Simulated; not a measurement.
# ZrOs3: a relaxation

The task: find the equilibrium cell of ZrOs3.

Method: DFT PBEsol, scalar-relativistic, plane waves, PAW.

### Step 1. The structure to begin with

The structure is cubic, space group Pm-3m (No. 221). The conventional cell has a = 3.997 Å, b = 3.997 Å, c = 3.997 Å, α = 90.00°, β = 90.00°, γ = 90.00°. Around Zr (site symmetry m-3m) lie 12 Os at 2.83 Å. Around Os (site symmetry 4/mmm) lie 4 Zr at 2.83 Å and 8 Os at 2.83 Å.

Coordinates:

```cif
data_structure
_symmetry_space_group_name_H-M 'Pm-3m'
_symmetry_Int_Tables_number 221
_cell_length_a 3.9966
_cell_length_b 3.9966
_cell_length_c 3.9966
_cell_angle_alpha 90.000
_cell_angle_beta 90.000
_cell_angle_gamma 90.000
_cell_volume 63.84
loop_
_atom_site_label
_atom_site_type_symbol
_atom_site_symmetry_multiplicity
_atom_site_Wyckoff_symbol
_atom_site_fract_x
_atom_site_fract_y
_atom_site_fract_z
_atom_site_occupancy
Zr1 Zr 1 a 0.00000 0.00000 0.00000 1
Os1 Os 3 c 0.50000 0.50000 0.00000 1
```

Source of the structure: the Materials Project (structure only).

### Step 2. A first look at the start

input.yaml

```yaml
crystal:
  lattice:
    - [3.996587, 0.0, 0.0]
    - [0.0, 3.996587, 0.0]
    - [0.0, 0.0, 3.996587]
  atoms:
    - { symbol: Zr, position: [0.0, 0.0, 0.0] }
    - { symbol: Os, position: [0.5, 0.5, 0.0] }
    - { symbol: Os, position: [0.5, 0.0, 0.5] }
    - { symbol: Os, position: [0.0, 0.5, 0.5] }
basis:
  ecutwfc: 420
kpoints:
  mp_grid: { grid: [4, 4, 4] }
hamiltonian:
  xc: pbesol
scf:
  occupations: { method: gaussian, width: 0.1 }
output:
  forces: true
  stress: true
  eigenvalues: true
```

Log, cut to the lines that bear on the results:

```text
[...]
SCF converged after 6 iterations
Free energy (F): -37881.627116 eV
[...]
E sigma→0 (E₀):  -37881.609303 eV
Entropy (-TS):   -0.035627 eV (-8.907 meV/atom)
Fermi energy:    21.323402 eV
[...]
--- Forces (eV/Å), atoms counted from 1 ---
  atom   1  Zr    -0.00000000     0.00000000    -0.00000000
  atom   2  Os     0.00000000     0.00000000    -0.00000000
  atom   3  Os     0.00000000    -0.00000000    -0.00000000
  atom   4  Os     0.00000000     0.00000000     0.00000000
[...]
--- Stress (GPa, compression-positive) ---
      -10.060910      -0.000000      -0.000000
        0.000000     -10.060910       0.000000
        0.000000       0.000000     -10.060910
  P = ⅓ Tr σ = -10.0609 GPa (-100.609 kbar)
--- Band table (eV; the first three rows and the last of 10) ---
[...]
```

Wall time 2.5 s (1 thread of an Arm CPU, shared host); peak memory 0.31 GiB.

Read-out: pressure -10.1 GPa, largest force 0.00 eV/Å, gap on this mesh none (metal). With stress or forces this large, a rough relaxation on a coarse mesh goes ahead of the careful one.

### Step 3. Coarse relaxation

Changes to input.yaml since step 2:

```diff
@@ -13,3 +13,3 @@
 kpoints:
-  mp_grid: { grid: [4, 4, 4] }
+  mp_grid: { grid: [6, 6, 6] }
 hamiltonian:
@@ -22 +22,6 @@
   eigenvalues: true
+relax:
+  adjacent_minimum: "off"
+  f_tol: 0.05
+  max_steps: 80
+  cell: { stress_tol: 0.5 }
```

Log:

```text
Warning: RAYON_NUM_THREADS=1 ignored (pool sized by the plan → 1); use --threads N
Engine: dft, aarch64-unknown-linux-gnu
Pseudopotentials: kind: paw
Pseudopotential: Zr, paw, valence charge 12, recommended cutoff 420 eV (normal), Zr.paw
Pseudopotential: Os, paw, valence charge 16, recommended cutoff 420 eV (normal), Os.paw
Functional definition: PBEsol
  exchange = pbesol_x
  correlation = pbesol_c
Crystal: 4 atoms, lattice volume = 63.836 Å³
Basis set: ecut = 420 eV, 1237 PW (Γ), exchange–correlation on 54×54×54 points (8 copies of the dense FFT grid, shifted against one another)
Bands: 36, of which v1, the nominal top of the filled ones, is band 30 counted from 1 (29 counted from 0)
Symmetry: 48 space group operations
Space group: Pm-3m (ITA 221), of the structure as read, at distance tolerance 4.0e-5 Å
k-points: 20 of 216
Non-local potential: Zr, projectors of the file, l = 0: 3, l = 1: 2, l = 2: 2, l = 3: 2
Non-local potential: Os, projectors of the file, l = 0: 3, l = 1: 2, l = 2: 2, l = 3: 1
PAW form: soft (Blöchl's): semilocal exchange-correlation on the pseudo side does not see the compensation charge
PAW frozen core: Zr, regenerated for the run's functional, and the local potential with it (the file was generated under x = pbe(κ = 0.804, μ = 0.2195149727645171), c = pbe(β = 0.06672455060314922))
PAW frozen core: Os, regenerated for the run's functional, and the local potential with it (the file was generated under x = pbe(κ = 0.804, μ = 0.2195149727645171), c = pbe(β = 0.06672455060314922))
PAW one-centre angular grid: Zr, 590 points (default); XC on 64 Gauss nodes
PAW one-centre angular grid: Os, 590 points (default); XC on 64 Gauss nodes
Initial density: superposition of atomic densities (neutral atoms: chi_scale 0, normalization atom), corrected by the library's trained network
Initial wavefunctions: pseudopotential atomic-orbital guess
Functional: x = pbesol(κ = 0.804, μ = 0.12345679012345678), c = pbesol(β = 0.046)
SCF iter   1: F=—  HF=-37881.786972 eV  |F-HF|=—  |Δ(HF+E_count)|=         —  Δρ=5.53e-3  dr2=2.42e-2  ethr=1.77e-3  ⟨swp⟩=4.6  Hψ=2279  notcnv=0
preconditioner: auto → Kerker (q_TF=auto, 2.700 Å⁻¹)  [metal: Δε(μ)=0.064 eV  Ē_g=9.132 eV  σ=0.100 eV  W_gap=0.32  n_scr=18 (ndim 8)  ℏωp=27.1 eV  f_vac=0.000  D(μ)=5.02/eV (n_scr^D=56)]
SCF iter   2: F=—  HF=-37881.786329 eV  |F-HF|=—  |Δ(HF+E_count)|=   6.43e-4  Δρ=3.08e-3  dr2=7.29e-3  ethr=4.03e-5  ⟨swp⟩=1.6  Hψ=949  notcnv=0
SCF iter   3: F=—  HF=-37881.785377 eV  |F-HF|=—  |Δ(HF+E_count)|=   9.52e-4  Δρ=3.00e-4  dr2=4.48e-5  ethr=1.21e-5  ⟨swp⟩=2.0  Hψ=944  notcnv=0
SCF iter   4: F=—  HF=-37881.785425 eV  |F-HF|=—  |Δ(HF+E_count)|=   4.78e-5  Δρ=5.42e-5  dr2=1.58e-6  ethr=7.47e-8  ⟨swp⟩=2.0  Hψ=986  notcnv=0
SCF iter   5: F=—  HF=-37881.785425 eV  |F-HF|=—  |Δ(HF+E_count)|=   2.05e-7  Δρ=1.18e-5  dr2=1.20e-7  ethr=2.64e-9  ⟨swp⟩=2.0  Hψ=1219  notcnv=0
SCF iter   6: F=-37881.785425 eV  HF=-37881.785425 eV  |F-HF|=1.06e-9  |Δ(HF+E_count)|=   1.91e-8  Δρ=1.85e-6  dr2=2.23e-9  ethr=1.67e-10  ⟨swp⟩=6.0  Hψ=2410  notcnv=0
SCF 1 converged in 6 iterations: F = -37881.785425 eV  dr2 = 2.23e-9
relax step   1: F+E_penalty+E_count = -37881.78542496 eV  Δ(F+E_penalty+E_count) = +0.000e0 eV  max|allowed force component| = 3.155e-29 eV/Å  Δτ_max = 0.0000 Å  P = -10.884 GPa  Ω = 63.836 Å³  (6 SCF iters, dr2 threshold 1.00e-7 eV, accepted)
Crystal: 4 atoms, lattice volume = 54.948 Å³
Basis set: ecut = 420 eV, 1045 PW (Γ), exchange–correlation on 54×54×54 points (8 copies of the dense FFT grid, shifted against one another)
Initial density: handed on by an earlier stage of this run
Initial wavefunctions: those handed on with the density
iter 1 solved again at ethr=6.42e-4 eV; its pass at ethr=3.10e-3 eV (dr2=3.85e-1 eV) is discarded
SCF iter   1: F=—  HF=-37881.174492 eV  |F-HF|=—  |Δ(HF+E_count)|=         —  Δρ=1.73e-2  dr2=3.87e-1  ethr=6.42e-4  ⟨swp⟩=1.0  Hψ=3786  notcnv=0
preconditioner: auto → Kerker (q_TF=auto, 2.769 Å⁻¹)  [metal: Δε(μ)=0.043 eV  Ē_g=9.989 eV  σ=0.100 eV  W_gap=0.23  n_scr=18 (ndim 8)  ℏωp=29.2 eV  f_vac=0.000  D(μ)=4.67/eV (n_scr^D=56)]
SCF iter   2: F=—  HF=-37881.131697 eV  |F-HF|=—  |Δ(HF+E_count)|=   4.28e-2  Δρ=9.53e-3  dr2=1.26e-1  ethr=6.42e-4  ⟨swp⟩=1.2  Hψ=733  notcnv=0
SCF iter   3: F=—  HF=-37881.107967 eV  |F-HF|=—  |Δ(HF+E_count)|=   2.37e-2  Δρ=1.54e-3  dr2=3.07e-3  ethr=2.10e-4  ⟨swp⟩=2.0  Hψ=1077  notcnv=0
SCF iter   4: F=—  HF=-37881.107193 eV  |F-HF|=—  |Δ(HF+E_count)|=   7.75e-4  Δρ=2.80e-4  dr2=2.43e-5  ethr=5.11e-6  ⟨swp⟩=2.0  Hψ=961  notcnv=0
SCF iter   5: F=—  HF=-37881.107212 eV  |F-HF|=—  |Δ(HF+E_count)|=   1.88e-5  Δρ=3.94e-5  dr2=4.71e-7  ethr=4.04e-8  ⟨swp⟩=2.0  Hψ=1225  notcnv=0
SCF iter   6: F=-37881.107212 eV  HF=-37881.107212 eV  |F-HF|=1.68e-8  |Δ(HF+E_count)|=   2.81e-8  Δρ=5.58e-6  dr2=2.36e-8  ethr=6.67e-10  ⟨swp⟩=5.0  Hψ=2565  notcnv=0
SCF 2 converged in 6 iterations: F = -37881.107212 eV  dr2 = 2.36e-8
relax step   2: F+E_penalty+E_count = -37881.10721152 eV  Δ(F+E_penalty+E_count) = +6.782e-1 eV  max|allowed force component| = 1.571e-29 eV/Å  Δτ_max = 0.0000 Å  P = +42.504 GPa  Ω = 54.948 Å³  energy of the carried Pulay correction = +3.272e-3 eV  (6 SCF iters, dr2 threshold 4.00e-7 eV, rejected (line search))
Crystal: 4 atoms, lattice volume = 61.799 Å³
Basis set: ecut = 420 eV, 1213 PW (Γ), exchange–correlation on 54×54×54 points (8 copies of the dense FFT grid, shifted against one another)
iter 1 solved again at ethr=4.82e-4 eV; its pass at ethr=3.10e-3 eV (dr2=2.89e-1 eV) is discarded
SCF iter   1: F=—  HF=-37881.923221 eV  |F-HF|=—  |Δ(HF+E_count)|=         —  Δρ=1.36e-2  dr2=2.89e-1  ethr=4.82e-4  ⟨swp⟩=1.0  Hψ=3224  notcnv=0
preconditioner: auto → Kerker (q_TF=auto, 2.715 Å⁻¹)  [metal: Δε(μ)=0.023 eV  Ē_g=9.285 eV  σ=0.100 eV  W_gap=0.13  n_scr=18 (ndim 8)  ℏωp=27.5 eV  f_vac=0.000  D(μ)=3.60/eV (n_scr^D=32)]
SCF iter   2: F=—  HF=-37881.887291 eV  |F-HF|=—  |Δ(HF+E_count)|=   3.59e-2  Δρ=7.30e-3  dr2=9.03e-2  ethr=4.81e-4  ⟨swp⟩=1.2  Hψ=728  notcnv=0
SCF iter   3: F=—  HF=-37881.870793 eV  |F-HF|=—  |Δ(HF+E_count)|=   1.65e-2  Δρ=1.41e-3  dr2=1.06e-3  ethr=1.51e-4  ⟨swp⟩=2.0  Hψ=1085  notcnv=0
SCF iter   4: F=—  HF=-37881.870498 eV  |F-HF|=—  |Δ(HF+E_count)|=   2.95e-4  Δρ=3.83e-4  dr2=2.28e-4  ethr=1.76e-6  ⟨swp⟩=2.0  Hψ=1009  notcnv=0
SCF iter   5: F=—  HF=-37881.870456 eV  |F-HF|=—  |Δ(HF+E_count)|=   4.24e-5  Δρ=1.18e-4  dr2=1.45e-5  ethr=3.80e-7  ⟨swp⟩=2.0  Hψ=982  notcnv=0
SCF iter   6: F=—  HF=-37881.870503 eV  |F-HF|=—  |Δ(HF+E_count)|=   4.74e-5  Δρ=1.66e-5  dr2=2.21e-7  ethr=2.41e-8  ⟨swp⟩=2.0  Hψ=907  notcnv=0
SCF iter   7: F=—  HF=-37881.870507 eV  |F-HF|=—  |Δ(HF+E_count)|=   3.81e-6  Δρ=2.20e-6  dr2=3.36e-9  ethr=6.67e-12  ⟨swp⟩=3.0  Hψ=2968  notcnv=0
SCF iter   8: F=-37881.870507 eV  HF=-37881.870507 eV  |F-HF|=7.28e-12  |Δ(HF+E_count)|=  8.15e-10  Δρ=2.87e-7  dr2=4.70e-11  ethr=5.60e-12  ⟨swp⟩=2.0  Hψ=2257  notcnv=0
the search or the solves at the SCF's close seem to have found levels that the self-consistency loop had missed (the run counts 1). By its estimate they hold under 1e-12 electrons; where the run keeps them, the occupations were computed again with them
SCF 3 converged in 8 iterations: F = -37881.870507 eV  dr2 = 4.70e-11
relax step   3: F+E_penalty+E_count = -37881.87050678 eV  Δ(F+E_penalty+E_count) = -8.508e-2 eV  max|allowed force component| = 6.582e-30 eV/Å  Δτ_max = 0.0000 Å  P = -2.119 GPa  Ω = 61.799 Å³  energy of the carried Pulay correction = +7.089e-4 eV  (8 SCF iters, accepted)
Crystal: 4 atoms, lattice volume = 61.326 Å³
iter 1 solved again at ethr=2.35e-6 eV; its pass at ethr=3.10e-3 eV (dr2=1.41e-3 eV) is discarded
SCF iter   1: F=—  HF=-37881.873796 eV  |F-HF|=—  |Δ(HF+E_count)|=         —  Δρ=9.85e-4  dr2=1.46e-3  ethr=2.35e-6  ⟨swp⟩=2.0  Hψ=3027  notcnv=0
preconditioner: auto → Kerker (q_TF=auto, 2.718 Å⁻¹)  [metal: Δε(μ)=0.020 eV  Ē_g=9.345 eV  σ=0.100 eV  W_gap=0.11  n_scr=18 (ndim 8)  ℏωp=27.6 eV  f_vac=0.000  D(μ)=4.66/eV (n_scr^D=56)]
SCF iter   2: F=—  HF=-37881.873632 eV  |F-HF|=—  |Δ(HF+E_count)|=   1.64e-4  Δρ=5.16e-4  dr2=4.34e-4  ethr=2.35e-6  ⟨swp⟩=1.1  Hψ=723  notcnv=0
SCF iter   3: F=—  HF=-37881.873551 eV  |F-HF|=—  |Δ(HF+E_count)|=   8.07e-5  Δρ=7.84e-5  dr2=6.53e-6  ethr=7.23e-7  ⟨swp⟩=2.0  Hψ=916  notcnv=0
SCF iter   4: F=—  HF=-37881.873595 eV  |F-HF|=—  |Δ(HF+E_count)|=   4.34e-5  Δρ=1.39e-5  dr2=8.10e-8  ethr=1.09e-8  ⟨swp⟩=2.0  Hψ=972  notcnv=0
iter 5 did not close the SCF: its close was put off for the readings that it lacked (scf_convergence_deferred on its scf_iter line)
SCF iter   5: F=-37881.873595 eV  HF=-37881.873595 eV  |F-HF|=2.25e-9  |Δ(HF+E_count)|=   1.02e-8  Δρ=2.59e-6  dr2=4.37e-9  ethr=1.35e-10  ⟨swp⟩=2.0  Hψ=961  notcnv=0
SCF iter   6: F=-37881.873595 eV  HF=-37881.873595 eV  |F-HF|=6.55e-11  |Δ(HF+E_count)|=  7.71e-10  Δρ=4.35e-7  dr2=1.13e-10  ethr=7.29e-12  ⟨swp⟩=1.9  Hψ=1827  notcnv=0
SCF 4 converged in 6 iterations: F = -37881.873595 eV  dr2 = 1.13e-10
relax step   4: F+E_penalty+E_count = -37881.87359476 eV  Δ(F+E_penalty+E_count) = -3.088e-3 eV  max|allowed force component| = 9.992e-30 eV/Å  Δτ_max = 0.0000 Å  P = +0.158 GPa  Ω = 61.326 Å³  energy of the carried Pulay correction = +8.768e-4 eV  (6 SCF iters, dr2 threshold 4.00e-7 eV, accepted)
Initial wavefunctions: pseudopotential atomic-orbital guess (no wavefunctions were taken with the density)
iter 1 solved again at ethr=2.24e-8 eV; its pass at ethr=3.10e-3 eV (dr2=1.35e-5 eV) is discarded
SCF iter   1: F=—  HF=-37881.872580 eV  |F-HF|=—  |Δ(HF+E_count)|=         —  Δρ=9.53e-5  dr2=8.16e-7  ethr=2.24e-8  ⟨swp⟩=3.1  Hψ=4346  notcnv=0
preconditioner: auto → Kerker (q_TF=auto, 2.718 Å⁻¹)  [metal: Δε(μ)=0.030 eV  Ē_g=9.343 eV  σ=0.100 eV  W_gap=0.17  n_scr=18 (ndim 8)  ℏωp=27.6 eV  f_vac=0.000  D(μ)=4.58/eV (n_scr^D=56)]
SCF iter   2: F=—  HF=-37881.872616 eV  |F-HF|=—  |Δ(HF+E_count)|=   3.68e-5  Δρ=5.04e-5  dr2=2.22e-7  ethr=1.36e-9  ⟨swp⟩=1.1  Hψ=723  notcnv=0
iter 3 did not close the SCF: its close was put off for the readings that it lacked (scf_convergence_deferred on its scf_iter line)
SCF iter   3: F=-37881.872616 eV  HF=-37881.872616 eV  |F-HF|=2.84e-10  |Δ(HF+E_count)|=   5.21e-9  Δρ=1.67e-6  dr2=8.41e-10  ethr=3.70e-10  ⟨swp⟩=2.2  Hψ=1062  notcnv=0
iter 4 did not close the SCF: its close was put off for the readings that it lacked (scf_convergence_deferred on its scf_iter line)
SCF iter   4: F=-37881.872616 eV  HF=-37881.872616 eV  |F-HF|=6.55e-11  |Δ(HF+E_count)|=  6.55e-11  Δρ=3.47e-7  dr2=8.68e-11  ethr=1.40e-12  ⟨swp⟩=2.5  Hψ=1264  notcnv=0
iter 5 did not close the SCF: its close was put off for the readings that it lacked (scf_convergence_deferred on its scf_iter line)
SCF iter   5: F=-37881.872616 eV  HF=-37881.872616 eV  |F-HF|=1.46e-11  |Δ(HF+E_count)|=  7.28e-12  Δρ=7.00e-8  dr2=2.05e-12  ethr=1.00e-12  ⟨swp⟩=1.0  Hψ=720  notcnv=0
iter 6 did not close the SCF: its close was put off for the readings that it lacked (scf_convergence_deferred on its scf_iter line)
SCF iter   6: F=-37881.872616 eV  HF=-37881.872616 eV  |F-HF|=7.28e-12  |Δ(HF+E_count)|=  2.91e-11  Δρ=1.44e-8  dr2=1.88e-13  ethr=1.00e-12  ⟨swp⟩=1.0  Hψ=720  notcnv=0
SCF iter   7: F=-37881.872616 eV  HF=-37881.872616 eV  |F-HF|=1.46e-11  |Δ(HF+E_count)|=  1.46e-11  Δρ=3.32e-9  dr2=5.06e-15  ethr=1.00e-12  ⟨swp⟩=1.0  Hψ=1520  notcnv=0
SCF 5 converged in 7 iterations: F = -37881.872616 eV  dr2 = 5.06e-15
relax step   5: F+E_penalty+E_count = -37881.87261640 eV  Δ(F+E_penalty+E_count) = +9.784e-4 eV  max|allowed force component| = 4.930e-30 eV/Å  Δτ_max = 0.0000 Å  P = +0.172 GPa  Ω = 61.326 Å³  stress off target by 1.72e-1 GPa  SCF on the basis re-selected at this cell (its energy is not comparable with the rows above)  (7 SCF iters)
basis re-selected at this cell: Δ(F+E_penalty+E_count) = +9.784e-4 eV, ΔP = +0.014 GPa vs the last step (what re-selecting the basis moved, of the pressure what is left beyond the Pulay correction that the steps carried, after the strain that the cell walked since its last selection, with what the two solves' SCF thresholds leave and, on support functions, any second-order correction that the steps lacked; it is no measure of the basis error at this ecutwfc). This SCF's stress stands 1.72e-1 GPa from its target on what of the cell is left free (relax.cell.stress_tol is 5.00e-1 GPa) and its largest allowed force component is 4.93e-30 eV/Å (relax.f_tol is 5.00e-2 eV/Å): within both
SCF converged after 7 iterations
Free energy (F): -37881.872616 eV
Harris-Foulkes:  -37881.872616 eV  (|F-HF|=1.46e-11)
Internal energy: -37881.849734 eV  (E = F + TS)
E sigma→0 (E₀):  -37881.861175 eV
Entropy (-TS):   -0.022883 eV (-5.721 meV/atom)
Fermi energy:    22.395841 eV
--- Per-component energies (eV) ---
  E_band       = -316.441847
  E_kinetic    = 2027.388074
  E_local      = -3161.480638  (includes V_loc(G=0)·N_el)
  E_nonlocal   = 85.274618
  E_hartree    = 1247.380031
  E_xc         = -958.213852
  E_vxc        = -1044.347241  (∫ρ·V_xc dr)
  E_paw        = -29539.995873  (= ΣΔE_a)
  E_vpaw       = -718.036540  (= ΣTr[D̂ρ^β])
  E_aug_tail   = -0.000187  (compensation charges beyond the density's cutoff)
  E_ewald      = -7583.111426
  E_core_change = 0.909519  (= ΣΔE_core)
  E_smearing   = -0.022883  (= −TS)
  E_closure    = 0.000000  (closes the sum)
  Σ components = -37881.872616   (vs F -37881.872616, Δ=0.00e0)
--- Forces (eV/Å), atoms counted from 1 ---
  atom   1  Zr    -0.00000000    -0.00000000     0.00000000
  atom   2  Os     0.00000000    -0.00000000     0.00000000
  atom   3  Os    -0.00000000    -0.00000000     0.00000000
  atom   4  Os    -0.00000000    -0.00000000     0.00000000
  max |Σ_I F_I| component: 1.45e-29 eV/Å
--- Stress (GPa, compression-positive) ---
        0.171567       0.000000      -0.000000
        0.000000       0.171567      -0.000000
       -0.000000      -0.000000       0.171567
  P = ⅓ Tr σ = 0.1716 GPa (1.716 kbar)
--- Band table (eV; the first three rows and the last of 20) ---
  k-point 0: bands = ["-63.3179", "-63.2508", "-63.2508", "-25.2040", "-23.0142", "-23.0142", "-23.0142", "-22.6186", "-22.6186", "-22.6186", "-22.4697", "-22.4697", "-22.4697", "-3.3832", "-3.3832", "-3.3832", "13.3947", "16.3033", "16.3033", "16.4354", "17.0203", "17.0203", "17.0203", "20.7979", "20.7979", "20.7979", "23.3383", "23.3383", "24.9498", "25.5833", "25.5833", "25.5833", "25.7041", "25.7041", "25.7041", "27.5790"]
  k-point 1: bands = ["-63.3140", "-63.2547", "-63.2508", "-25.2114", "-22.9944", "-22.9944", "-22.9758", "-22.6254", "-22.6254", "-22.6208", "-22.5021", "-22.4834", "-22.4834", "-3.4245", "-3.3918", "-3.3918", "13.8050", "16.5347", "16.6456", "16.7196", "17.1902", "17.3193", "17.3193", "20.4733", "21.0090", "21.0090", "22.9231", "23.3886", "23.5304", "23.5304", "24.1802", "24.4419", "25.5850", "26.5028", "26.5028", "27.2436"]
  k-point 2: bands = ["-63.3037", "-63.2649", "-63.2507", "-25.2261", "-22.9479", "-22.9479", "-22.8764", "-22.6480", "-22.6480", "-22.6251", "-22.5895", "-22.5087", "-22.5087", "-3.5058", "-3.4089", "-3.4089", "14.9011", "16.9342", "17.4368", "17.5372", "17.6559", "18.1883", "18.1883", "19.7178", "21.1713", "21.1713", "21.8325", "21.8937", "21.8937", "22.0159", "22.8686", "23.7241", "25.3179", "25.3179", "25.5883", "26.2097"]
  k-point 19: bands = ["-63.2729", "-63.2729", "-63.2729", "-25.1941", "-23.2391", "-22.9113", "-22.9113", "-22.9113", "-22.5483", "-22.5483", "-22.4320", "-22.4320", "-22.4320", "-3.4350", "-3.4350", "-3.4350", "16.0148", "16.0148", "16.0148", "17.2327", "19.9475", "19.9475", "19.9475", "20.6209", "20.6209", "20.6209", "21.3764", "21.3764", "22.3355", "23.7328", "23.7328", "23.7328", "24.9796", "24.9796", "24.9796", "27.0737"]
--- Relaxed structure (4 steps of the walk, 3 accepted, 1 SCFs on fresh bases) ---
  F+E_penalty+E_count = -37881.87261640 eV   max|allowed force component| = 4.930e-30 eV/Å   (the final SCF, on the basis selected at the relaxed cell)
  cell:  # Å, volume = 61.3260 Å³
    - [3.9434977228564363, -1.4123486258839729e-33, 1.2839532962581574e-34]
    - [-1.7975346147614202e-33, 3.9434977228564363, 6.419766481290786e-35]
    - [0.0, 6.419766481290786e-35, 3.9434977228564363]
  atoms:
    - { symbol: Zr, position: [-1.749837537907528e-47, -1.6121617756506367e-48, -5.706767347435884e-49] }
    - { symbol: Os, position: [0.5, 0.5, -5.596769302933058e-48] }
    - { symbol: Os, position: [0.5, -5.659579273620224e-48, 0.5] }
    - { symbol: Os, position: [-4.276423536147513e-50, 0.5, 0.5] }
```

It took 24 s on 1 thread of an Arm CPU, shared host; peak memory 0.36 GiB.

The steps of the relaxation:

```csv
step,E - E(step 1) (eV/cell),largest force component (eV/Å),pressure (GPa),volume (Å³)
1,0.0000,0.0000,-10.88,63.84
2,0.6782,0.0000,42.50,54.95
3,-0.0851,0.0000,-2.12,61.80
4,-0.0882,0.0000,0.16,61.33
5,-0.0872,0.0000,0.17,61.33
```

Step 1 is the start. Step 5 repeats the geometry before it on a plane-wave basis chosen anew for that cell, so its energy need not be comparable with the rows above. The walk judges its steps with a correction for the finite basis (Pulay term) that this column leaves out, so accepted steps can climb here and lower ones be refused.

|  | before | after | change |
| --- | --- | --- | --- |
| a (Å) | 3.997 | 3.943 | -1.3 % |
| b (Å) | 3.997 | 3.943 | -1.3 % |
| c (Å) | 3.997 | 3.943 | -1.3 % |
| volume (Å³/atom) | 15.96 | 15.33 | -3.9 % |
| shortest distance (Å) | 2.826 | 2.788 | -1.3 % |
| space group (0.01 Å) | Pm-3m | Pm-3m | same |

Forces and stress were held to the start's 48 operations: a distortion of lower symmetry was not tested.

(Continued in part 2 of 2.)
